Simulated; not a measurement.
# CH4GeOS: a spread of methods and bases, part 2 of 2

Gaussian basis; the settings change from run to run. The steps go on from the part before.

### Step 7. wPBEh/def2-SVP

Set apart from the defaults: a point charge of 0.50 e beside it.

Contents of in.yaml:

```yaml
crystal:
  periodic: [false, false, false]
  atoms:
    - {symbol: C, position_ang: [-0.648755, 0.808213, -0.233806]}
    - {symbol: S, position_ang: [1.040551, 1.184952, 0.298548]}
    - {symbol: Ge, position_ang: [2.054568, -0.794794, 0.661104]}
    - {symbol: O, position_ang: [0.747004, -1.947272, 0.266027]}
    - {symbol: H, position_ang: [-0.653919, 0.238926, -1.164718]}
    - {symbol: H, position_ang: [-1.151795, 1.757729, -0.413732]}
    - {symbol: H, position_ang: [-1.199189, 0.273229, 0.541751]}
    - {symbol: H, position_ang: [-0.096367, -1.578084, -0.010875]}
basis:
  gaussian: {orbitals: def2-SVP, point_charges: [{charge: 0.50, position_ang: [4.709, -0.499, -0.001]}]}
hamiltonian: {xc: {name: wPBEh}}
output: {forces: true}
```

Command:

```sh
$ dft run in.yaml --threads 4 --pin off --events-out ev --progress --plain --max-ram 10444MiB
```

The program printed, cut to the lines that bear on the results:

```text
Functional definition: wPBEh
  name "wPBEh"
  cite "Heyd, Scuseria & Ernzerhof, J. Chem. Phys. 118, 8207 (2003) doi:10.1063/1.1564060"
  cite "Krukau, Vydrov, Izmaylov & Scuseria, J. Chem. Phys. 125, 224106 (2006) doi:10.1063/1.2404663"
  cite "Heyd & Scuseria, J. Chem. Phys. 120, 7274 (2004) doi:10.1063/1.1668634"
  cite "Ernzerhof & Perdew, J. Chem. Phys. 109, 3313 (1998) doi:10.1063/1.476928"
  cite "Perdew, Burke & Ernzerhof, Phys. Rev. Lett. 77, 3865 (1996) doi:10.1103/PhysRevLett.77.3865"
  parent pbe
[...]
956 factors; integrals over basis functions are off by at most 1.2e-3 eV
78 factors; integrals over basis functions are off by at most 3.6e-7 eV
[...]
mean field -70477.59067565 eV, -2590.0036859033 hartree, gradient 1.8e-5 eV, S^2 0.000000; 0 other end points of the search recorded, 0 dependent functions left out
[...]
reference -70477.59070748 eV, -2590.0036870731 hartree; 33, 33 occupied and 65, 65 virtual orbitals, 956 factors
Total energy: -70477.59070748 eV, -2590.0036870731 hartree
Atom 0 at    -0.648755     0.808213    -0.233806 Å, force     0.159659    -0.099177     0.056227 eV/Å
Atom 1 at     1.040551     1.184952     0.298548 Å, force     0.369318    -0.112981     0.152006 eV/Å
Atom 2 at     2.054568    -0.794794     0.661104 Å, force    -0.435406     0.168811    -0.442447 eV/Å
Atom 3 at     0.747004    -1.947272     0.266027 Å, force     0.629258     0.020169     0.182342 eV/Å
Atom 4 at    -0.653919     0.238926    -1.164718 Å, force    -0.009740    -0.150569    -0.266777 eV/Å
Atom 5 at    -1.151795     1.757729    -0.413732 Å, force    -0.113220     0.284623    -0.035521 eV/Å
Atom 6 at    -1.199189     0.273229     0.541751 Å, force    -0.159055    -0.128199     0.222732 eV/Å
Atom 7 at    -0.096367    -1.578084    -0.010875 Å, force    -0.212234     0.088037    -0.002280 eV/Å
Dipole moment:    -0.792923     0.138774    -0.101780 e Å
```

Wall time 1.4 s (4 threads of Arm Neoverse V2, shared host).

Largest force 0.655 eV/Å, dipole 3.90 D.

### Step 8. PBE-QIDH/def2-SVP

Options: atoms shaken by 0.15 Å.

Contents of in.yaml:

```yaml
crystal:
  periodic: [false, false, false]
  atoms:
    - {symbol: C, position_ang: [-0.685107, 0.879250, -0.126549]}
    - {symbol: S, position_ang: [0.985957, 0.788542, 0.434722]}
    - {symbol: Ge, position_ang: [2.078377, -0.435081, 0.638587]}
    - {symbol: O, position_ang: [0.726350, -2.082153, 0.331091]}
    - {symbol: H, position_ang: [-0.622208, 0.355785, -1.182477]}
    - {symbol: H, position_ang: [-1.227786, 1.876961, -0.495928]}
    - {symbol: H, position_ang: [-1.156441, 0.233096, 0.394960]}
    - {symbol: H, position_ang: [-0.307256, -1.438527, -0.054008]}
basis:
  gaussian: {orbitals: def2-SVP}
hamiltonian: {xc: {name: PBE-QIDH}}
output: {forces: true}
```

Same command.

The program printed, cut to the lines that bear on the results:

```text
Functional definition: PBE-QIDH
  name "PBE-QIDH"
  cite "Brémond, Sancho-García, Pérez-Jiménez & Adamo, J. Chem. Phys. 141, 031101 (2014) doi:10.1063/1.4890314"
  cite "Perdew, Burke & Ernzerhof, Phys. Rev. Lett. 77, 3865 (1996) doi:10.1103/PhysRevLett.77.3865"
[...]
956 factors; integrals over basis functions are off by at most 1.0e-3 eV
[...]
mean field -70446.93541238 eV, -2588.8771257573 hartree, gradient 4.5e-6 eV, S^2 0.000000; 0 other end points of the search recorded, 0 dependent functions left out
16 core orbitals not correlated: weight in the atoms' cores, before any rotation towards them, 1.000 or more for the frozen orbitals, at most 0.000 for the correlated occupied ones
reference -70446.93542207 eV, -2588.8771261133 hartree; 17, 17 occupied and 65, 65 virtual orbitals, 956 factors
second order -22.12102510 eV of doubles, -0.00000000 eV of singles
[...]
Total energy: -70454.30909711 eV, -2589.1481036727 hartree
Atom 0 at    -0.685107     0.879250    -0.126549 Å, force     1.921485     4.093277    -8.506023 eV/Å
Atom 1 at     0.985957     0.788542     0.434722 Å, force   -16.520643    22.785758    -2.972975 eV/Å
Atom 2 at     2.078377    -0.435081     0.638587 Å, force    15.557385   -23.140227     2.975380 eV/Å
Atom 3 at     0.726350    -2.082153     0.331091 Å, force    -3.088242     4.981713    -1.530052 eV/Å
Atom 4 at    -0.622208     0.355785    -1.182477 Å, force    -0.121862     0.818747     1.870854 eV/Å
Atom 5 at    -1.227786     1.876961    -0.495928 Å, force     1.600315    -1.844453     1.938551 eV/Å
Atom 6 at    -1.156441     0.233096     0.394960 Å, force    -4.475917    -4.191682     4.379917 eV/Å
Atom 7 at    -0.307256    -1.438527    -0.054008 Å, force     5.127480    -3.503134     1.844347 eV/Å
Dipole moment:    -0.523466     0.809154    -0.262135 e Å
```

Run time: 3.6 s. Hardware: 4 threads of Arm Neoverse V2, shared host.

Largest force 28.301 eV/Å, dipole 4.80 D.

### Step 9. revPBE/def2-mTZVPP

Options: atoms shaken by 0.08 Å, D3(BJ) with three-body dispersion.

Contents of in.yaml:

```yaml
crystal:
  periodic: [false, false, false]
  atoms:
    - {symbol: C, position_ang: [-0.783868, 0.999409, -0.384970]}
    - {symbol: S, position_ang: [1.179759, 1.218168, 0.242632]}
    - {symbol: Ge, position_ang: [1.978181, -0.691018, 0.618587]}
    - {symbol: O, position_ang: [0.755126, -1.796445, 0.318991]}
    - {symbol: H, position_ang: [-0.700635, 0.158572, -1.207284]}
    - {symbol: H, position_ang: [-1.164236, 1.782564, -0.479722]}
    - {symbol: H, position_ang: [-1.103422, 0.296807, 0.618254]}
    - {symbol: H, position_ang: [0.012342, -1.551888, -0.050331]}
basis:
  gaussian: {orbitals: def2-mTZVPP}
hamiltonian: {xc: {name: revPBE}, dispersion: d3bjatm}
```

Launched as before.

The program printed:

```text
Functional definition: revPBE
  name "revPBE"
  cite "Zhang & Yang, Phys. Rev. Lett. 80, 890 (1998) doi:10.1103/PhysRevLett.80.890"
  cite "Perdew, Burke & Ernzerhof, Phys. Rev. Lett. 77, 3865 (1996) doi:10.1103/PhysRevLett.77.3865"
  parameter kappa = 1.245
  parameter beta = 0.06672455060314922
  exchange = pbe_x(kappa = kappa, mu = beta*pi^2/3)
  correlation = pbe_c(beta = beta)
1158 factors; their error is unknown
mean field evaluation 1: about -70482.9071 eV, gradient 8.2e1 eV
mean field evaluation 2: about -70410.6207 eV, gradient 1.8e2 eV
mean field evaluation 4: about -70493.7347 eV, gradient 2.3e1 eV
mean field evaluation 8: about -70495.2595 eV, gradient 4.5e-1 eV
mean field evaluation 16: about -70495.2280 eV, gradient 2.5e-4 eV
mean field -70495.22799007 eV, -2590.6518452533 hartree, gradient 4.9e-5 eV, S^2 0.000000; 0 other end points of the search recorded, 0 dependent functions left out
reference -70495.22802854 eV, -2590.6518466669 hartree; 33, 33 occupied and 93, 93 virtual orbitals, 1158 factors
Total energy: -70495.71056076 eV, -2590.6695793991 hartree
```

It took 0.95 s on 4 threads of Arm Neoverse V2, shared host.

### Step 10. r2SCAN0/ANO-RCC-VTZP

Options: atoms shaken by 0.03 Å, D3(BJ) dispersion.

Contents of in.yaml:

```yaml
crystal:
  periodic: [false, false, false]
  atoms:
    - {symbol: C, position_ang: [-0.633908, 0.795363, -0.214428]}
    - {symbol: S, position_ang: [1.084960, 1.156914, 0.255476]}
    - {symbol: Ge, position_ang: [2.075363, -0.798714, 0.649920]}
    - {symbol: O, position_ang: [0.762904, -1.963985, 0.268374]}
    - {symbol: H, position_ang: [-0.641722, 0.250459, -1.164090]}
    - {symbol: H, position_ang: [-1.163729, 1.726735, -0.430442]}
    - {symbol: H, position_ang: [-1.247945, 0.316945, 0.531093]}
    - {symbol: H, position_ang: [-0.072776, -1.543218, 0.026429]}
basis:
  gaussian: {orbitals: ANO-RCC-VTZP}
hamiltonian: {xc: {name: r2SCAN0}, dispersion: d3bj}
```

Launched as before.

The program printed, cut to the lines that bear on the results:

```text
Warning: the engine holds no damping parameters fitted to this dispersion correction and functional, so the run takes those fitted to r2scan0 beside the three-body term, which d3bj leaves out (hamiltonian.dispersion, under Limitations)
Functional definition: r2SCAN0
  name "r2SCAN0"
  cite "Bursch, Neugebauer, Ehlert & Grimme, J. Chem. Phys. 156, 134105 (2022) doi:10.1063/5.0086040"
  cite "Furness, Kaplan, Ning, Perdew & Sun, J. Phys. Chem. Lett. 11, 8208 (2020) doi:10.1021/acs.jpclett.0c02405"
  cite "Furness, Kaplan, Ning, Perdew & Sun, J. Phys. Chem. Lett. 11, 9248 (2020) doi:10.1021/acs.jpclett.0c03077"
  parent r2scan
[...]
1557 factors; their error is unknown
[...]
mean field -71126.80516131 eV, -2613.8618781981 hartree, gradient 1.3e-5 eV, S^2 0.000000; 0 other end points of the search recorded, 0 dependent functions left out
reference -71126.80517813 eV, -2613.8618788162 hartree; 33, 33 occupied and 160, 160 virtual orbitals, 1557 factors
Total energy: -71126.86824700 eV, -2613.8641965545 hartree
Relativity: scalar
```

It took 7.5 s on 4 threads of Arm Neoverse V2, shared host; peak memory 0.55 GiB.

### Step 11. The runs in one table

```csv
level,charge,multiplicity,geometry,functions,energy (eV),time
r2SCANh/cc-pVDZ,1,2,relaxed,93,-70491.055,25 s
PBE-QIDH/cc-pVDZ,1,2,shaken,93,-70465.180,40 s
RPBE/def2-TZVPP,0,1,"shaken, point charge",208,-70501.459,1.9 s
PBE-QIDH/aug-cc-pVDZ,0,1,relaxed,145,-70475.515,9 s
wB97X-V/cc-pVTZ,-1,2,relaxed,193,-70498.948,14 s
wPBEh/def2-SVP,0,1,"relaxed, point charge",98,-70477.591,1.4 s
PBE-QIDH/def2-SVP,0,1,shaken,98,-70454.309,3.6 s
revPBE/def2-mTZVPP,0,1,shaken,126,-70495.711,0.95 s
r2SCAN0/ANO-RCC-VTZP,0,1,shaken,193,-71126.868,7.5 s
```

### Step 12. Results

What follows sums up all 2 parts.

| quantity | value |
| --- | --- |
| runs | 9 |
| quickest | revPBE/def2-mTZVPP, 0.95 s |
| slowest | PBE-QIDH/cc-pVDZ, 40 s |

In words: The runs differ in state or geometry as well as level, so their energies can't be set against each other. Run time spans a factor of 42, from revPBE/def2-mTZVPP to PBE-QIDH/cc-pVDZ. The jobs differ in tasks and options as well as level. At the PBE0-D4/def2-TZVP geometry and in the same state, runs without warnings or point charges leave forces up to 0.32 eV/Å (PBE-QIDH/aug-cc-pVDZ), against 28.3 eV/Å where the atoms were moved.
